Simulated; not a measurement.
# Nudged elastic band run: SiH₂W₈C₈

The input (input.yaml):

```yaml
crystal:
  lattice:
    - [5.8034, 0.0, 0.0]
    - [-2.9017, 5.025892, 0.0]
    - [0.0, 0.0, 16.25085]
  atoms:
    - { symbol: W, position: [0.0, 0.0, 0.0615352] }
    - { symbol: C, position: [0.33220585, 0.16714011, 0.14222031] }
    - { symbol: W, position: [0.00055325, 0.00098897, 0.23766642] }
    - { symbol: C, position: [0.33508938, 0.1580393, 0.31149876] }
    - { symbol: W, position: [0.0, 0.5, 0.0615352] }
    - { symbol: C, position: [0.33221177, 0.66436451, 0.14109679] }
    - { symbol: W, position: [-0.0020119, 0.49705633, 0.23610437] }
    - { symbol: C, position: [0.3330314, 0.66608459, 0.30320451] }
    - { symbol: W, position: [0.5, 0.0, 0.0615352] }
    - { symbol: C, position: [0.83496203, 0.16711916, 0.14221983] }
    - { symbol: W, position: [0.49836641, -0.00327308, 0.2326621] }
    - { symbol: C, position: [0.82297969, 0.15806797, 0.31149369] }
    - { symbol: W, position: [0.5, 0.5, 0.0615352] }
    - { symbol: C, position: [0.83374609, 0.66743713, 0.14276272] }
    - { symbol: W, position: [0.4991801, 0.49709594, 0.23612023] }
    - { symbol: C, position: [0.8313848, 0.66269757, 0.3053209] }
    - { symbol: Si, position: [0.56503331, 0.13025257, 0.38860907] }
    - { symbol: H, position: [0.44123269, -0.11709399, 0.44034245] }
    - { symbol: H, position: [0.69183274, 0.38557853, 0.43705799] }
basis:
  ecutwfc: 420.0
kpoints:
  mp_grid: { grid: [5, 5, 1] }
hamiltonian:
  xc: pbesol
  pseudopotentials: { kind: paw, paw: { folder: soft_1 } }
scf:
  occupations: { method: gaussian, width: 0.1 }
  lower_state_search: "off"
neb:
  images: 7
  f_tol: 0.05
  initial_path: idpp
  max_iterations: 18
  spring: 10.0
  constraints: [{ sites: [0, 4, 8, 12] }]
  final_atoms:
    - { symbol: W, position: [0.0, 0.0, 0.06153524] }
    - { symbol: C, position: [0.33210643, 0.16658337, 0.14257043] }
    - { symbol: W, position: [0.00013527, -0.00054551, 0.23609319] }
    - { symbol: C, position: [0.33257069, 0.15567366, 0.31380759] }
    - { symbol: W, position: [-1.0e-08, 0.49999998, 0.06153524] }
    - { symbol: C, position: [0.33206997, 0.66546974, 0.14256387] }
    - { symbol: W, position: [0.00014365, 0.50063637, 0.23607841] }
    - { symbol: C, position: [0.33252776, 0.67672794, 0.31383163] }
    - { symbol: W, position: [0.5, 0.0, 0.06153524] }
    - { symbol: C, position: [0.83874253, 0.16938668, 0.14221557] }
    - { symbol: W, position: [0.50349758, 0.00169523, 0.22842001] }
    - { symbol: C, position: [0.8219123, 0.16093644, 0.31650319] }
    - { symbol: W, position: [0.49999999, 0.49999998, 0.06153524] }
    - { symbol: C, position: [0.83159656, 0.66579562, 0.14355907] }
    - { symbol: W, position: [0.49482322, 0.49737099, 0.23889695] }
    - { symbol: C, position: [0.83404674, 0.66689466, 0.30485412] }
    - { symbol: Si, position: [0.45599008, -0.02202823, 0.37737838] }
    - { symbol: H, position: [-0.08371824, 0.20818231, 0.37768528] }
    - { symbol: H, position: [0.51556954, 0.0076249, 0.46745383] }
  order_check: false
```

Run as:

```bash
$ dft run input.yaml --threads 4 --pin off --max-ram 10240MiB --backend cpu --events-out ev --progress --plain --runs-dir out
```

Output, in part (warnings, iteration lines):

```
NEB end point (image 0): max|allowed force component| = 1.859e-2 eV/Å (the criterion of neb.relax_end_points is 1.000e-2)
NEB end point (image 8): max|allowed force component| = 1.472e-2 eV/Å (the criterion of neb.relax_end_points is 1.000e-2)
NEB iter   1: max|band force component| = 2.812e0 eV/Å  barrier→ = 3.1450 eV  barrier← = 4.6316 eV  Δτ_max = 0.2000 Å  (110 SCF iters)
NEB iter   2: max|band force component| = 1.998e0 eV/Å  barrier→ = 2.5281 eV  barrier← = 4.0147 eV  Δτ_max = 0.2000 Å  (68 SCF iters)
NEB iter   3: max|band force component| = 1.959e0 eV/Å  barrier→ = 2.0115 eV  barrier← = 3.4981 eV  Δτ_max = 0.2000 Å  (66 SCF iters)
NEB iter   4: max|band force component| = 2.135e0 eV/Å  barrier→ = 1.4678 eV  barrier← = 2.9544 eV  Δτ_max = 0.1023 Å  (64 SCF iters)
NEB iter   5: max|band force component| = 2.605e0 eV/Å  barrier→ = 1.1390 eV  barrier← = 2.6256 eV  Δτ_max = 0.2000 Å  (61 SCF iters)
NEB iter   6: max|band force component| = 2.899e0 eV/Å  barrier→ = 0.9008 eV  barrier← = 2.3874 eV  Δτ_max = 0.2000 Å  (62 SCF iters)
NEB iter   7: max|band force component| = 1.629e0 eV/Å  barrier→ = 0.6916 eV  barrier← = 2.1782 eV  Δτ_max = 0.1022 Å  (61 SCF iters)
NEB iter   8: max|band force component| = 1.403e0 eV/Å  barrier→ = 0.5895 eV  barrier← = 2.0761 eV  Δτ_max = 0.2000 Å  (59 SCF iters)
NEB iter   9: max|band force component| = 6.115e-1 eV/Å  barrier→ = 0.4986 eV  barrier← = 1.9852 eV  Δτ_max = 0.2000 Å  (61 SCF iters)
NEB iter  10: max|band force component| = 6.073e-1 eV/Å  barrier→ = 0.5245 eV  barrier← = 2.0111 eV  Δτ_max = 0.1996 Å  (59 SCF iters)
NEB iter  11: max|band force component| = 8.159e-1 eV/Å  barrier→ = 0.4455 eV  barrier← = 1.9320 eV  Δτ_max = 0.1001 Å  (57 SCF iters)
NEB iter  12: max|band force component| = 2.835e-1 eV/Å  barrier→ = 0.4559 eV  barrier← = 1.9425 eV  CI = image 4  Δτ_max = 0.1880 Å  (53 SCF iters)
NEB iter  13: max|band force component| = 2.514e-1 eV/Å  barrier→ = 0.4492 eV  barrier← = 1.9358 eV  CI = image 4  Δτ_max = 0.1957 Å  (53 SCF iters)
NEB iter  14: max|band force component| = 3.412e-1 eV/Å  barrier→ = 0.3905 eV  barrier← = 1.8771 eV  CI = image 4  Δτ_max = 0.1974 Å  (54 SCF iters)
NEB iter  15: max|band force component| = 3.517e-1 eV/Å  barrier→ = 0.3201 eV  barrier← = 1.8067 eV  CI = image 4  Δτ_max = 0.1974 Å  (52 SCF iters)
NEB iter  16: max|band force component| = 1.255e0 eV/Å  barrier→ = 0.2625 eV  barrier← = 1.7491 eV  CI = image 1  Δτ_max = 0.1026 Å  (55 SCF iters)
NEB iter  17: max|band force component| = 8.547e-1 eV/Å  barrier→ = 0.3068 eV  barrier← = 1.7934 eV  CI = image 1  Δτ_max = 0.2000 Å  (57 SCF iters)
NEB iter  18: max|band force component| = 4.360e-1 eV/Å  barrier→ = 0.3715 eV  barrier← = 1.8580 eV  CI = image 1  Δτ_max = 0.2000 Å  (58 SCF iters)
Error: NEB band did not converge after 18 iterations: max|band force component| = 4.36e-1 eV/Å (threshold 5.0e-2); raise `neb.max_iterations` in a new run, which can start from the last band evaluated (`neb.initial_path`, with `crystal.atoms` and `neb.final_atoms` set to its first and last images), …
```

The run ended unconverged. The band didn't meet its force threshold, so its energies are provisional: the largest band force was still 0.44 eV/Å, and over the last iterations the top moved between 0.26 and 0.37 eV. Limits of this set-up: coarse k mesh, thin slab, slab without dipole correction, PAW files made for another functional.

Final band (atoms are numbered from 1 in the order of the input):

```csv
image,path coordinate (Å),energy (eV),Si17–H18 (Å),C8–Si17 (Å),C12–H18 (Å)
0,0.00,0.00,1.50,2.71,2.88
1,1.30,0.37,1.51,2.20,3.47
2,2.50,0.04,1.50,1.90,3.90
3,3.70,0.32,1.50,1.85,3.77
4,4.91,0.11,1.54,1.88,3.00
5,6.17,-1.11,2.20,1.79,3.14
6,7.42,-1.46,2.36,1.84,2.56
7,8.68,-0.99,2.71,1.89,1.25
8,9.94,-1.49,2.31,1.84,1.10
```

Run time: 36 min on 4 threads of Arm Neoverse V2, on a shared host, peak memory 3.6 GiB.
